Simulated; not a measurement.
# Cl2 with GeH4: superposition error and deformation, part 2 of 3

Gaussian basis. Earlier steps stand in the parts before.

## Step 13: CCSD(T)/def2-TZVPPD

The inputs:

a/in.yaml

```yaml
crystal:
  periodic: [false, false, false]
  atoms:
    - {symbol: Cl, position_ang: [-0.064768, -0.211944, -2.332112]}
    - {symbol: Cl, position_ang: [0.189588, 0.377100, -4.212487]}
basis:
  gaussian: {orbitals: "def2-TZVPPD.json"}
correlation: {method: ccsd_t}
```

b/in.yaml

```yaml
crystal:
  periodic: [false, false, false]
  atoms:
    - {symbol: Ge, position_ang: [-0.022099, -0.025812, 1.313360]}
    - {symbol: H, position_ang: [-0.278807, -0.675528, 2.678963]}
    - {symbol: H, position_ang: [-0.417308, -1.025811, 0.211246]}
    - {symbol: H, position_ang: [1.464492, 0.319686, 1.170533]}
    - {symbol: H, position_ang: [-0.871198, 1.242409, 1.170496]}
basis:
  gaussian: {orbitals: "def2-TZVPPD.json"}
correlation: {method: ccsd_t}
```

Each run has its own folder and the same command.

Run with:

```console
$ dft run in.yaml --threads 4 --pin off --events-out ev --progress --plain --max-ram 9574MiB
```

Output in a, cut to the lines that bear on the results:

```text
Functional definition: HF
  name "HF"
  cite "Fock, Z. Phys. 61, 126 (1930) doi:10.1007/BF01340294"
  parent pbe
[...]
597 factors; integrals over basis functions are off by at most 9.7e-4 eV
[...]
mean field -25006.84174674 eV, -918.9844839465 hartree, gradient 2.3e-6 eV, S^2 0.000000; 0 other end points of the search recorded, 0 dependent functions left out
10 core orbitals not correlated: weight in the atoms' cores, before any rotation towards them, 1.000 or more for the frozen orbitals, at most 0.000 for the correlated occupied ones
reference -25006.84174674 eV, -918.9844839465 hartree; 7, 7 occupied and 85, 85 virtual orbitals, 597 factors
second order -10.39373804 eV of doubles, -0.00000000 eV of singles
cycle   1  -10.99006685 eV  change   -6.0e-1 eV  update   6.3e-2
[...]
cycle   9  -11.29578998 eV  change   -9.2e-7 eV  update   5.0e-6
perturbative correction -0.50396044 eV, -0.0185202044 hartree
Total energy: -25018.64149715 eV, -919.4181167761 hartree
```

Output in b, cut to the lines that bear on the results:

```text
[... 4 set-up lines as earlier in the session ...]
[...]
694 factors; integrals over basis functions are off by at most 5.5e-4 eV
[...]
mean field -56536.53796626 eV, -2077.6794484184 hartree, gradient 2.9e-6 eV, S^2 0.000000; 0 other end points of the search recorded, 0 dependent functions left out
9 core orbitals not correlated: weight in the atoms' cores, before any rotation towards them, 1.000 or more for the frozen orbitals, at most 0.000 for the correlated occupied ones
reference -56536.53796626 eV, -2077.6794484184 hartree; 9, 9 occupied and 104, 104 virtual orbitals, 694 factors
second order -7.64782442 eV of doubles, -0.00000000 eV of singles
cycle   1  -7.82810427 eV  change   -1.8e-1 eV  update   7.3e-2
[...]
cycle   8  -8.18963982 eV  change   -8.6e-6 eV  update   9.2e-6
perturbative correction -0.23376529 eV, -0.0085907159 hartree
Total energy: -56544.96137137 eV, -2077.9890028466 hartree
```

Wall times: 0.65 s (a), 1.4 s (b) on 4 threads of Intel Xeon 6975P-C, shared host; peak memory 0.59 GiB.

## Step 14: Relaxing Cl2 alone

Input file relax-a/in.yaml:

```yaml
crystal:
  periodic: [false, false, false]
  atoms:
    - {symbol: Cl, position_ang: [-0.064768, -0.211944, -2.332112]}
    - {symbol: Cl, position_ang: [0.189588, 0.377100, -4.212487]}
basis:
  gaussian: {orbitals: def2-TZVP}
hamiltonian: {xc: pbe0, dispersion: d4}
relax: {f_tol: 0.005, max_steps: 200}
```

Run with:

```console
$ dft run in.yaml --threads 4 --pin off --events-out ev --progress --plain --max-ram 9574MiB
```

Output, cut to the lines that bear on the results:

```text
[... 5 set-up lines as earlier in the session ...]
[...]
536 factors; their error is unknown
[...]
mean field -25036.90760918 eV, -920.0893840120 hartree, gradient 3.6e-6 eV, S^2 0.000000; 0 other end points of the search recorded, 0 dependent functions left out
[...]
reference -25036.90783395 eV, -920.0893922720 hartree; 17, 17 occupied and 57, 57 virtual orbitals, 536 factors
Total energy: -25036.93282757 eV, -920.0903107704 hartree
Atom 0 at    -0.064488    -0.211296    -2.334181 Å, force     0.000128     0.000297    -0.000947 eV/Å
Atom 1 at     0.189308     0.376452    -4.210418 Å, force    -0.000128    -0.000297     0.000947 eV/Å
Dipole moment:    -0.000000     0.000000     0.000000 e Å
```

It took 0.55 s on 4 threads of Intel Xeon 6975P-C, shared host.

Step by step:

```
step  energy from step 1 (eV)  largest force component (eV/Å)
   1                   0.0000                          0.0891
   2                  -0.0002                          0.0009
```

The bond:

```
   bond  before (Å)  after (Å)  change (Å)
Cl1–Cl2       1.987      1.982      -0.004
```

## Step 15: Relaxing GeH4 alone

Input file relax-b/in.yaml:

```yaml
crystal:
  periodic: [false, false, false]
  atoms:
    - {symbol: Ge, position_ang: [-0.022099, -0.025812, 1.313360]}
    - {symbol: H, position_ang: [-0.278807, -0.675528, 2.678963]}
    - {symbol: H, position_ang: [-0.417308, -1.025811, 0.211246]}
    - {symbol: H, position_ang: [1.464492, 0.319686, 1.170533]}
    - {symbol: H, position_ang: [-0.871198, 1.242409, 1.170496]}
basis:
  gaussian: {orbitals: def2-TZVP}
hamiltonian: {xc: pbe0, dispersion: d4}
relax: {f_tol: 0.005, max_steps: 200}
```

Run with:

```console
$ dft run in.yaml --threads 4 --pin off --events-out ev --progress --plain --max-ram 9574MiB
```

Output, cut to the lines that bear on the results:

```text
[... 5 set-up lines as earlier in the session ...]
[...]
577 factors; their error is unknown
[...]
mean field -56575.69264936 eV, -2079.1183564820 hartree, gradient 8.2e-6 eV, S^2 0.000000; 0 other end points of the search recorded, 0 dependent functions left out
[...]
Atom 1 at    -0.276328    -0.669230     2.682321 Å, force    -0.000046    -0.000118     0.000238 eV/Å
Atom 2 at    -0.417000    -1.025211     0.206171 Å, force    -0.000056    -0.000142    -0.000159 eV/Å
Atom 3 at     1.461835     0.320871     1.173580 Å, force     0.000241     0.000049    -0.000028 eV/Å
Atom 4 at    -0.868443     1.241527     1.173608 Å, force    -0.000143     0.000201    -0.000028 eV/Å
Dipole moment:    -0.000001    -0.000001    -0.000000 e Å
```

Run time: 1 s. Hardware: 4 threads of Intel Xeon 6975P-C, shared host.

The steps of the relaxation:

```
step  energy from step 1 (eV)  largest force component (eV/Å)
   1                   0.0000                          0.1379
   2                  -0.0008                          0.0237
   3                  -0.0008                          0.0206
   4                  -0.0009                          0.0002
```

Distances of close pairs at the start and the end, largest changes first:

```
  bond  before (Å)  after (Å)  change (Å)
Ge1–H3       1.540      1.534      -0.005
Ge1–H4       1.533      1.534      +0.001
Ge1–H5       1.533      1.534      +0.001
Ge1–H2       1.534      1.534      +0.000
```

## Step 16: PBE-D4/def2-TZVPPD

Input file free-a/in.yaml:

```yaml
crystal:
  periodic: [false, false, false]
  atoms:
    - {symbol: Cl, position_ang: [-0.064488, -0.211296, -2.334181]}
    - {symbol: Cl, position_ang: [0.189308, 0.376452, -4.210418]}
basis:
  gaussian: {orbitals: "def2-TZVPPD.json"}
hamiltonian: {xc: pbe, dispersion: d4}
```

Input file free-b/in.yaml:

```yaml
crystal:
  periodic: [false, false, false]
  atoms:
    - {symbol: Ge, position_ang: [-0.024985, -0.033013, 1.308919]}
    - {symbol: H, position_ang: [-0.276328, -0.669230, 2.682321]}
    - {symbol: H, position_ang: [-0.417000, -1.025211, 0.206171]}
    - {symbol: H, position_ang: [1.461835, 0.320871, 1.173580]}
    - {symbol: H, position_ang: [-0.868443, 1.241527, 1.173608]}
basis:
  gaussian: {orbitals: "def2-TZVPPD.json"}
hamiltonian: {xc: pbe, dispersion: d4}
```

The same command starts each run, in its folder.

Run with:

```console
$ dft run in.yaml --threads 4 --pin off --events-out ev --progress --plain --max-ram 9574MiB
```

Output in free-a, cut to the lines that bear on the results:

```text
[... 4 set-up lines as earlier in the session ...]
[...]
648 factors; their error is unknown
[...]
mean field -25035.10667041 eV, -920.0232007329 hartree, gradient 4.2e-5 eV, S^2 0.000000; 0 other end points of the search recorded, 0 dependent functions left out
reference -25035.10672582 eV, -920.0232027689 hartree; 17, 17 occupied and 85, 85 virtual orbitals, 648 factors
Total energy: -25035.13702220 eV, -920.0243161405 hartree
```

free-b printed, cut to the lines that bear on the results:

```text
[... 4 set-up lines as earlier in the session ...]
[...]
609 factors; their error is unknown
[...]
mean field -56574.06828532 eV, -2079.0586622048 hartree, gradient 5.4e-5 eV, S^2 0.000000; 0 other end points of the search recorded, 0 dependent functions left out
reference -56574.06831645 eV, -2079.0586633488 hartree; 18, 18 occupied and 104, 104 virtual orbitals, 609 factors
Total energy: -56574.11130139 eV, -2079.0602430160 hartree
```

They took 0.25 s (free-a), 0.25 s (free-b) on 4 threads of Intel Xeon 6975P-C, shared host.

## Step 17: r2SCAN-D4/def2-TZVPPD

The same edit goes into each in.yaml of step 16 (free-a, free-b):

```diff
-hamiltonian: {xc: pbe, dispersion: d4}
+hamiltonian: {xc: r2scan, dispersion: d4}
```

Each run has its own folder and the same command.

Run with:

```console
$ dft run in.yaml --threads 4 --pin off --events-out ev --progress --plain --max-ram 9574MiB
```

Output in free-a, cut to the lines that bear on the results:

```text
[... 5 set-up lines as earlier in the session ...]
[...]
648 factors; their error is unknown
[...]
mean field -25043.44681667 eV, -920.3296954547 hartree, gradient 8.9e-6 eV, S^2 0.000000; 0 other end points of the search recorded, 0 dependent functions left out
reference -25043.44683479 eV, -920.3296961206 hartree; 17, 17 occupied and 85, 85 virtual orbitals, 648 factors
Total energy: -25043.45286997 eV, -920.3299179093 hartree
```

Output in free-b, cut to the lines that bear on the results:

```text
[... 5 set-up lines as earlier in the session ...]
[...]
609 factors; their error is unknown
[...]
mean field -56582.67390848 eV, -2079.3749130227 hartree, gradient 1.4e-5 eV, S^2 0.000000; 0 other end points of the search recorded, 0 dependent functions left out
reference -56582.67391735 eV, -2079.3749133487 hartree; 18, 18 occupied and 104, 104 virtual orbitals, 609 factors
Total energy: -56582.68349628 eV, -2079.3752653680 hartree
```

They took 0.45 s (free-a), 0.5 s (free-b) on 4 threads of Intel Xeon 6975P-C, shared host.

## Step 18: PBE0-D4/def2-TZVPPD

The same edit goes into each in.yaml of step 17 (free-a, free-b):

```diff
-hamiltonian: {xc: r2scan, dispersion: d4}
+hamiltonian: {xc: pbe0, dispersion: d4}
+output: {orbitals: {seedname: orbitals}}
```

One command serves all of them, each in its own folder.

Run with:

```console
$ dft run in.yaml --threads 4 --pin off --events-out ev --progress --plain --max-ram 9574MiB
```

Output in free-a, cut to the lines that bear on the results:

```text
[... 5 set-up lines as earlier in the session ...]
[...]
668 factors; their error is unknown
[...]
mean field -25036.95618631 eV, -920.0911691885 hartree, gradient 6.6e-5 eV, S^2 0.000000; 0 other end points of the search recorded, 0 dependent functions left out
reference -25036.95622540 eV, -920.0911706250 hartree; 17, 17 occupied and 85, 85 virtual orbitals, 668 factors
Total energy: -25036.98121902 eV, -920.0920891234 hartree
```

Output in free-b, cut to the lines that bear on the results:

```text
[... 5 set-up lines as earlier in the session ...]
[...]
662 factors; their error is unknown
[...]
mean field -56575.72567596 eV, -2079.1195701872 hartree, gradient 5.1e-5 eV, S^2 0.000000; 0 other end points of the search recorded, 0 dependent functions left out
reference -56575.72570025 eV, -2079.1195710800 hartree; 18, 18 occupied and 104, 104 virtual orbitals, 662 factors
Total energy: -56575.76095562 eV, -2079.1208666909 hartree
```

Wall times: 0.3 s (free-a), 0.35 s (free-b) on 4 threads of Intel Xeon 6975P-C, shared host.

## Step 19: B3LYP-D4/def2-TZVPPD

The same edit goes into each in.yaml of step 18 (free-a, free-b):

```diff
-hamiltonian: {xc: pbe0, dispersion: d4}
-output: {orbitals: {seedname: orbitals}}
+hamiltonian: {xc: {name: B3LYP}, dispersion: d4}
```

Each run has its own folder and the same command.

Run with:

```console
$ dft run in.yaml --threads 4 --pin off --events-out ev --progress --plain --max-ram 9574MiB
```

free-a printed, cut to the lines that bear on the results:

```text
[... 6 set-up lines as earlier in the session ...]
[...]
668 factors; their error is unknown
[...]
mean field -25046.00462100 eV, -920.4236930300 hartree, gradient 5.9e-6 eV, S^2 0.000000; 0 other end points of the search recorded, 0 dependent functions left out
reference -25046.00484936 eV, -920.4237014220 hartree; 17, 17 occupied and 85, 85 virtual orbitals, 668 factors
Total energy: -25046.05545567 eV, -920.4255611698 hartree
```

Log of free-b, cut to the lines that bear on the results:

```text
[... 6 set-up lines as earlier in the session ...]
[...]
650 factors; their error is unknown
[...]
mean field -56584.52628315 eV, -2079.4429865361 hartree, gradient 1.2e-5 eV, S^2 0.000000; 0 other end points of the search recorded, 0 dependent functions left out
reference -56584.52649082 eV, -2079.4429941680 hartree; 18, 18 occupied and 104, 104 virtual orbitals, 650 factors
Total energy: -56584.59646624 eV, -2079.4455657173 hartree
```

Times: 0.3 s (free-a), 0.4 s (free-b) on 4 threads of Intel Xeon 6975P-C, shared host.

## Step 20: wB97X-V/def2-TZVPPD

The same edit goes into each in.yaml of step 19 (free-a, free-b):

```diff
-hamiltonian: {xc: {name: B3LYP}, dispersion: d4}
+hamiltonian: {xc: {name: wB97X-V}}
```

One command serves all of them, each in its own folder.

Run with:

```console
$ dft run in.yaml --threads 4 --pin off --events-out ev --progress --plain --max-ram 9574MiB
```

free-a printed, cut to the lines that bear on the results:

```text
[... 5 set-up lines as earlier in the session ...]
[...]
      + integral(e_c_pw_opposite_spin*poly(b97_u_opposite, cos0, cos1)) + vv10(b, c)
654 factors; their error is unknown
114 factors; integrals over basis functions are off by at most 7.8e-5 eV
[...]
mean field -25041.37379239 eV, -920.2535132176 hartree, gradient 2.2e-5 eV, S^2 0.000000; 0 other end points of the search recorded, 0 dependent functions left out
reference -25041.37378985 eV, -920.2535131242 hartree; 17, 17 occupied and 85, 85 virtual orbitals, 654 factors
Total energy: -25041.37378985 eV, -920.2535131242 hartree
```

Output in free-b, cut to the lines that bear on the results:

```text
[... 5 set-up lines as earlier in the session ...]
[...]
      + integral(e_c_pw_opposite_spin*poly(b97_u_opposite, cos0, cos1)) + vv10(b, c)
650 factors; their error is unknown
179 factors; integrals over basis functions are off by at most 1.3e-5 eV
[...]
mean field -56577.85094355 eV, -2079.1976723308 hartree, gradient 1.8e-5 eV, S^2 0.000000; 0 other end points of the search recorded, 0 dependent functions left out
reference -56577.85094200 eV, -2079.1976722739 hartree; 18, 18 occupied and 104, 104 virtual orbitals, 650 factors
Total energy: -56577.85094200 eV, -2079.1976722739 hartree
```

They took 0.55 s (free-a), 0.9 s (free-b) on 4 threads of Intel Xeon 6975P-C, shared host.

## Step 21: wB97M-V/def2-TZVPPD

Each input of step 20 (free-a, free-b) changes in the same lines:

```diff
-hamiltonian: {xc: {name: wB97X-V}}
+hamiltonian: {xc: {name: wB97M-V}}
```

Each run has its own folder and the same command.

Run with:

```console
$ dft run in.yaml --threads 4 --pin off --events-out ev --progress --plain --max-ram 9574MiB
```

Output in free-a, cut to the lines that bear on the results:

```text
[... 5 set-up lines as earlier in the session ...]
  # Of w^i u^j: cxij and so on, Table III.
[...]
  gx(w, u) = 1 - cx + cx01*u + cx10*w
[...]
      + integral(e_c_pw_mod_opposite_spin*gos(b97_w_opposite, b97_u_opposite)) + vv10(b, c)
654 factors; their error is unknown
114 factors; integrals over basis functions are off by at most 7.8e-5 eV
[...]
mean field -25043.96063873 eV, -920.3485780671 hartree, gradient 1.7e-5 eV, S^2 0.000000; 0 other end points of the search recorded, 0 dependent functions left out
reference -25043.96070520 eV, -920.3485805100 hartree; 17, 17 occupied and 85, 85 virtual orbitals, 654 factors
Total energy: -25043.96070520 eV, -920.3485805100 hartree
```

free-b printed, cut to the lines that bear on the results:

```text
[... 5 set-up lines as earlier in the session ...]
  # Of w^i u^j: cxij and so on, Table III.
[...]
  gx(w, u) = 1 - cx + cx01*u + cx10*w
[...]
      + integral(e_c_pw_mod_opposite_spin*gos(b97_w_opposite, b97_u_opposite)) + vv10(b, c)
650 factors; their error is unknown
179 factors; integrals over basis functions are off by at most 1.3e-5 eV
[...]
mean field -56579.32492730 eV, -2079.2518402344 hartree, gradient 8.3e-6 eV, S^2 0.000000; 0 other end points of the search recorded, 0 dependent functions left out
reference -56579.32496562 eV, -2079.2518416426 hartree; 18, 18 occupied and 104, 104 virtual orbitals, 650 factors
Total energy: -56579.32496562 eV, -2079.2518416426 hartree
```

Times: 0.65 s (free-a), 0.9 s (free-b) on 4 threads of Intel Xeon 6975P-C, shared host.

## Step 22: B2PLYP/def2-TZVPPD

Each input of step 21 (free-a, free-b) changes in the same lines:

```diff
-hamiltonian: {xc: {name: wB97M-V}}
+hamiltonian: {xc: {name: B2PLYP}}
```

One command serves all of them, each in its own folder.

Run with:

```console
$ dft run in.yaml --threads 4 --pin off --events-out ev --progress --plain --max-ram 9574MiB
```

free-a printed, cut to the lines that bear on the results:

```text
[... 5 set-up lines as earlier in the session ...]
[...]
597 factors; integrals over basis functions are off by at most 9.7e-4 eV
[...]
mean field -25034.68675733 eV, -920.0077692117 hartree, gradient 3.4e-7 eV, S^2 0.000000; 0 other end points of the search recorded, 0 dependent functions left out
10 core orbitals not correlated: weight in the atoms' cores, before any rotation towards them, 1.000 or more for the frozen orbitals, at most 0.000 for the correlated occupied ones
reference -25034.68689842 eV, -920.0077743967 hartree; 7, 7 occupied and 85, 85 virtual orbitals, 597 factors
second order -12.72702708 eV of doubles, -0.00000000 eV of singles
Total energy: -25038.12319573 eV, -920.1340559937 hartree
```

Log of free-b, cut to the lines that bear on the results:

```text
[... 5 set-up lines as earlier in the session ...]
[...]
694 factors; integrals over basis functions are off by at most 4.4e-4 eV
[...]
mean field -56570.31353394 eV, -2078.9206776365 hartree, gradient 9.0e-6 eV, S^2 0.000000; 0 other end points of the search recorded, 0 dependent functions left out
9 core orbitals not correlated: weight in the atoms' cores, before any rotation towards them, 1.000 or more for the frozen orbitals, at most 0.000 for the correlated occupied ones
reference -56570.31366786 eV, -2078.9206825580 hartree; 9, 9 occupied and 104, 104 virtual orbitals, 694 factors
second order -9.30354806 eV of doubles, -0.00000000 eV of singles
Total energy: -56572.82562584 eV, -2079.0129953110 hartree
```

They took 0.45 s (free-a), 0.6 s (free-b) on 4 threads of Intel Xeon 6975P-C, shared host.

## Step 23: BLYP-D4/def2-TZVPPD

Each input of step 22 (free-a, free-b) changes in the same lines:

```diff
-hamiltonian: {xc: {name: B2PLYP}}
+hamiltonian: {xc: {name: BLYP}, dispersion: d4}
```

The same command starts each run, in its folder.

Run with:

```console
$ dft run in.yaml --threads 4 --pin off --events-out ev --progress --plain --max-ram 9574MiB
```

Output in free-a, cut to the lines that bear on the results:

```text
[... 4 set-up lines as earlier in the session ...]
[...]
648 factors; their error is unknown
[...]
mean field -25045.21630310 eV, -920.3947228817 hartree, gradient 5.9e-5 eV, S^2 0.000000; 0 other end points of the search recorded, 0 dependent functions left out
reference -25045.21660273 eV, -920.3947338929 hartree; 17, 17 occupied and 85, 85 virtual orbitals, 648 factors
Total energy: -25045.28545688 eV, -920.3972642363 hartree
```

Log of free-b, cut to the lines that bear on the results:

```text
[... 4 set-up lines as earlier in the session ...]
[...]
609 factors; their error is unknown
[...]
mean field -56584.23865523 eV, -2079.4324164053 hartree, gradient 7.4e-5 eV, S^2 0.000000; 0 other end points of the search recorded, 0 dependent functions left out
reference -56584.23892399 eV, -2079.4324262820 hartree; 18, 18 occupied and 104, 104 virtual orbitals, 609 factors
Total energy: -56584.33772556 eV, -2079.4360571726 hartree
```

Wall times: 0.25 s (free-a), 0.3 s (free-b) on 4 threads of Intel Xeon 6975P-C, shared host.

## Step 24: revPBE-D4/def2-TZVPPD

The same edit goes into each in.yaml of step 23 (free-a, free-b):

```diff
-hamiltonian: {xc: {name: BLYP}, dispersion: d4}
+hamiltonian: {xc: {name: revPBE}, dispersion: d4}
```

The same command starts each run, in its folder.

Run with:

```console
$ dft run in.yaml --threads 4 --pin off --events-out ev --progress --plain --max-ram 9574MiB
```

Log of free-a, cut to the lines that bear on the results:

```text
[... 4 set-up lines as earlier in the session ...]
[...]
648 factors; their error is unknown
[...]
mean field -25040.74272769 eV, -920.2303220177 hartree, gradient 4.0e-5 eV, S^2 0.000000; 0 other end points of the search recorded, 0 dependent functions left out
reference -25040.74279756 eV, -920.2303245854 hartree; 17, 17 occupied and 85, 85 virtual orbitals, 648 factors
Total energy: -25040.83274676 eV, -920.2336301574 hartree
```

Log of free-b, cut to the lines that bear on the results:

```text
[... 4 set-up lines as earlier in the session ...]
[...]
609 factors; their error is unknown
[...]
mean field -56578.65348469 eV, -2079.2271651738 hartree, gradient 6.6e-5 eV, S^2 0.000000; 0 other end points of the search recorded, 0 dependent functions left out
reference -56578.65352263 eV, -2079.2271665680 hartree; 18, 18 occupied and 104, 104 virtual orbitals, 609 factors
Total energy: -56578.80049353 eV, -2079.2325676488 hartree
```

They took 0.2 s (free-a), 0.3 s (free-b) on 4 threads of Intel Xeon 6975P-C, shared host.

(Continued in part 3 of 3.)
